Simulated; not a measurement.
**SbH3S2 (SMILES S[S][SbH2]): one structure at several levels**

The atoms stand at a structure displaced at random from a GFN2-xTB minimum. How far do the functionals agree with CCSD(T) there?

Program: an electronic-structure code, Gaussian basis. Level of theory: single points in def2-TZVPP. These are calculated values, not measurements.

Cores are frozen in the correlated methods. Filled d shells of the heavier atoms are correlated. Core potentials replace the inner electrons past krypton, and spin-orbit coupling is left out.

## Step 1: The system as given

SMILES `S[S][SbH2]`, 6 atoms, charge 0, spin multiplicity 1.

Atoms are counted from 1 here; the program's logs count them from 0.

Bond lengths: S1–S2 2.146 Å, S1–H4 1.141 Å, S2–Sb3 2.610 Å, Sb3–H5 1.857 Å, Sb3–H6 1.672 Å. Angles: S2–S1–H4 92.2°, S1–S2–Sb3 101.8°, S2–Sb3–H5 86.1°, S2–Sb3–H6 89.3°, H5–Sb3–H6 88.1°.

As a file:

```
S    -0.99050   -1.62380   -1.32190
S    -0.46800   -0.87940    0.62200
Sb    0.68950    1.38460    0.03230
H    -2.09710   -1.40120   -1.15730
H     2.29280    0.48870    0.30560
H     0.69640    1.77940    1.65660
```

## Step 2: CCSD(T)/def2-TZVPP

run/in.yaml reads:

```yaml
crystal:
  periodic: [false, false, false]
  atoms:
    - {symbol: S, position_ang: [-0.990500, -1.623800, -1.321900]}
    - {symbol: S, position_ang: [-0.468000, -0.879400, 0.622000]}
    - {symbol: Sb, position_ang: [0.689500, 1.384600, 0.032300]}
    - {symbol: H, position_ang: [-2.097100, -1.401200, -1.157300]}
    - {symbol: H, position_ang: [2.292800, 0.488700, 0.305600]}
    - {symbol: H, position_ang: [0.696400, 1.779400, 1.656600]}
basis:
  gaussian: {orbitals: def2-TZVPP}
correlation: {method: ccsd_t}
output: {forces: true}
```

No record of the launch command was kept for these runs.

Standard output, shortened:

```text
Functional definition: HF
  name "HF"
  cite "Fock, Z. Phys. 61, 126 (1930) doi:10.1007/BF01340294"
  parent pbe
[...]
1163 factors; integrals over basis functions are off by at most 1.1e-3 eV
[...]
mean field -28192.48023622 eV, -1036.0545391318 hartree, gradient 2.7e-6 eV, S^2 0.000000; 0 other end points of the search recorded, 0 dependent functions left out
14 core orbitals not correlated: weight in the atoms' cores, before any rotation towards them, 1.000 or more for the frozen orbitals, at most 0.000 for the correlated occupied ones
reference -28192.48023622 eV, -1036.0545391318 hartree; 15, 15 occupied and 147, 147 virtual orbitals, 1163 factors
second order -19.19991838 eV of doubles, -0.00000000 eV of singles
cycle   1  -19.46689327 eV  change   -2.7e-1 eV  update   1.1e-1
[...]
cycle  13  -20.12047163 eV  change   -1.1e-6 eV  update   4.7e-6
perturbative correction -0.84026069 eV, -0.0308790108 hartree
[...]
working
working
Total energy: -28213.44096855 eV, -1036.8248318370 hartree
Atom 0 at    -0.990500    -1.623800    -1.321900 Å, force     8.901218    -1.371425    -0.298525 eV/Å
Atom 1 at    -0.468000    -0.879400     0.622000 Å, force     0.300398     0.712937    -0.998846 eV/Å
Atom 2 at     0.689500     1.384600     0.032300 Å, force     0.917779    -2.264448     0.163457 eV/Å
Atom 3 at    -2.097100    -1.401200    -1.157300 Å, force    -8.806754     1.758881     1.049740 eV/Å
Atom 4 at     2.292800     0.488700     0.305600 Å, force    -1.248345     0.991501    -0.362716 eV/Å
Atom 5 at     0.696400     1.779400     1.656600 Å, force    -0.064296     0.172554     0.446890 eV/Å
Dipole moment:    -0.039673     0.442972    -0.095523 e Å
```

Wall time 3 min (4 threads, shared host); peak memory 3 GiB.

## Step 3: PBE0-D4/def2-TZVPP

run/in.yaml, as its differences from that of step 2:

```diff
@@ -11,3 +11,3 @@
   gaussian: {orbitals: def2-TZVPP}
-correlation: {method: ccsd_t}
-output: {forces: true}
+hamiltonian: {xc: pbe0, dispersion: d4}
+output: {forces: true, orbitals: {seedname: orbitals}}
```

The log in run was not kept; the run's report gives a total energy of -28249.904953 eV.

It took 2.4 s on 4 threads, shared host; peak memory 0.42 GiB.

## Step 4: wB97M-V/def2-TZVPP

run/in.yaml, as its differences from that of step 3:

```diff
@@ -11,3 +11,3 @@
   gaussian: {orbitals: def2-TZVPP}
-hamiltonian: {xc: pbe0, dispersion: d4}
-output: {forces: true, orbitals: {seedname: orbitals}}
+hamiltonian: {xc: {name: wB97M-V}}
+output: {forces: true}
```

Standard output, shortened:

```text
Functional definition: wB97M-V
  name "wB97M-V"
  cite "Mardirossian & Head-Gordon, J. Chem. Phys. 144, 214110 (2016) doi:10.1063/1.4952647"
  cite "Becke, J. Chem. Phys. 107, 8554 (1997) doi:10.1063/1.475007"
  cite "Vydrov & Van Voorhis, J. Chem. Phys. 133, 244103 (2010) doi:10.1063/1.3521275"
  # Of w^i u^j: cxij and so on, Table III.
[...]
  gx(w, u) = 1 - cx + cx01*u + cx10*w
  gss(w, u) = css00 + css04*u^4 + css10*w + css20*w^2 + css43*w^4*u^3
  gos(w, u) = cos00 + cos10*w + (cos20 + cos21*u)*w^2 + (cos60 + cos61*u)*w^6
[...]
      + integral(e_c_pw_mod_opposite_spin*gos(b97_w_opposite, b97_u_opposite)) + vv10(b, c)
1180 factors; their error is unknown
234 factors; integrals over basis functions are off by at most 1.8e-5 eV
[...]
mean field -28254.68239626 eV, -1038.3404263509 hartree, gradient 5.4e-5 eV, S^2 0.000000; 0 other end points of the search recorded, 0 dependent functions left out
[...]
reference -28254.68244463 eV, -1038.3404281287 hartree; 29, 29 occupied and 147, 147 virtual orbitals, 1180 factors
Total energy: -28254.68244463 eV, -1038.3404281287 hartree
Atom 0 at    -0.990500    -1.623800    -1.321900 Å, force     8.939958    -1.261549    -0.054253 eV/Å
Atom 1 at    -0.468000    -0.879400     0.622000 Å, force     0.324971     0.789588    -1.270694 eV/Å
Atom 2 at     0.689500     1.384600     0.032300 Å, force     0.902967    -2.484434     0.214154 eV/Å
Atom 3 at    -2.097100    -1.401200    -1.157300 Å, force    -8.783210     1.748510     1.039312 eV/Å
Atom 4 at     2.292800     0.488700     0.305600 Å, force    -1.316115     1.032452    -0.378190 eV/Å
Atom 5 at     0.696400     1.779400     1.656600 Å, force    -0.068572     0.175432     0.449671 eV/Å
Dipole moment:    -0.026474     0.489157    -0.101786 e Å
```

It took 6 s on 4 threads, shared host; peak memory 0.53 GiB.

## Step 5: r2SCAN-D4/def2-TZVPP

run/in.yaml, as its differences from that of step 4:

```diff
@@ -11,3 +11,3 @@
   gaussian: {orbitals: def2-TZVPP}
-hamiltonian: {xc: {name: wB97M-V}}
+hamiltonian: {xc: r2scan, dispersion: d4}
 output: {forces: true}
```

The log in run was not kept; the run's report gives a total energy of -28258.307937 eV.

Wall time 2.5 s (4 threads, shared host); peak memory 0.24 GiB.

## Step 6: PBE-D4/def2-TZVPP

run/in.yaml, as its differences from that of step 5:

```diff
@@ -11,3 +11,3 @@
   gaussian: {orbitals: def2-TZVPP}
-hamiltonian: {xc: r2scan, dispersion: d4}
+hamiltonian: {xc: pbe, dispersion: d4}
 output: {forces: true}
```

The log in run was not kept; the run's report gives a total energy of -28247.992881 eV.

Run time: 1.2 s. Hardware: 4 threads, shared host; peak memory 0.22 GiB.

## Step 7: CAM-B3LYP-D4/def2-TZVPP

run/in.yaml, as its differences from that of step 6:

```diff
@@ -11,3 +11,3 @@
   gaussian: {orbitals: def2-TZVPP}
-hamiltonian: {xc: pbe, dispersion: d4}
+hamiltonian: {xc: {name: CAM-B3LYP}, dispersion: d4}
 output: {forces: true}
```

The log in run was not kept; the run's report gives a total energy of -28257.475717 eV.

Wall time 2.1 s (4 threads, shared host); peak memory 0.47 GiB.

## Step 8: wB97X-V/def2-TZVPP

run/in.yaml, as its differences from that of step 7:

```diff
@@ -11,3 +11,3 @@
   gaussian: {orbitals: def2-TZVPP}
-hamiltonian: {xc: {name: CAM-B3LYP}, dispersion: d4}
+hamiltonian: {xc: {name: wB97X-V}}
 output: {forces: true}
```

The log in run was not kept; the run's report gives a total energy of -28253.203764 eV.

It took 4.5 s on 4 threads, shared host; peak memory 0.52 GiB.

## Step 9: Side by side

```csv
method,RMS force component (eV/Å),RMS error against CCSD(T) (eV/Å),angle to CCSD(T) forces (°),dipole (D)
CCSD(T),3.104,reference,reference,2.18
PBE0-D4,3.175,0.157,2.6,2.27
wB97M-V,3.121,0.109,2.0,2.40
r2SCAN-D4,3.144,0.124,2.1,2.18
PBE-D4,3.202,0.239,4.0,2.09
CAM-B3LYP-D4,3.108,0.095,1.7,2.43
wB97X-V,3.187,0.183,3.0,2.50
```

Energy less the free neutral atoms in their ground states at the same level (atoms from separate runs):

Differences are taken before rounding.

```
      method                    rung  energy less atoms (kJ/mol)  from CCSD(T) (kJ/mol)
      PBE-D4                     GGA                     -1343.2                 -110.4
   r2SCAN-D4                meta-GGA                     -1303.1                  -70.3
     PBE0-D4                  hybrid                     -1290.3                  -57.5
CAM-B3LYP-D4  range-separated hybrid                     -1289.5                  -56.8
     wB97X-V  range-separated hybrid                     -1319.8                  -87.1
     wB97M-V  range-separated hybrid                     -1305.8                  -73.0
Hartree-Fock            wavefunction                      -719.0                 +513.8
         MP2            wavefunction                     -1210.1                  +22.6
        CCSD            wavefunction                     -1192.5                  +40.3
     CCSD(T)            wavefunction                     -1232.7                      0
```

Cost and force error (times from a shared host):

```
      method   time  RMS force error (eV/Å)
     CCSD(T)  3 min                       0
     PBE0-D4  2.4 s                   0.157
     wB97M-V    6 s                   0.109
   r2SCAN-D4  2.5 s                   0.124
      PBE-D4  1.2 s                   0.239
CAM-B3LYP-D4  2.1 s                   0.095
     wB97X-V  4.5 s                   0.183
```

## Step 10: Summary of results

| quantity | value |
| --- | --- |
| energy less free atoms, CCSD(T)/def2-TZVPP | -1232.7 kJ/mol |
| RMS force component | 3.104 to 3.202 eV/Å over the methods |
| RMS force error | PBE0-D4 0.157, wB97M-V 0.109, r2SCAN-D4 0.124, PBE-D4 0.239, CAM-B3LYP-D4 0.095, wB97X-V 0.183 eV/Å |
| HOMO and LUMO, PBE0-D4 | -6.79 and -2.10 eV |
| T1 diagnostic | 0.015 |

Against CCSD(T) the functionals' energies less atoms differ by -110.4 to -56.8 kJ/mol, PBE-D4 by -110.4 kJ/mol. CCSD(T) in triple zeta still lacks some correlation energy of the bonds, so part of these gaps is its own basis error and they don't rank the functionals. For forces CAM-B3LYP-D4 does best and PBE-D4 worst. Frozen-core CCSD(T) forces in triple zeta carry basis errors of their own, and this is one geometry, so small gaps rank nothing.
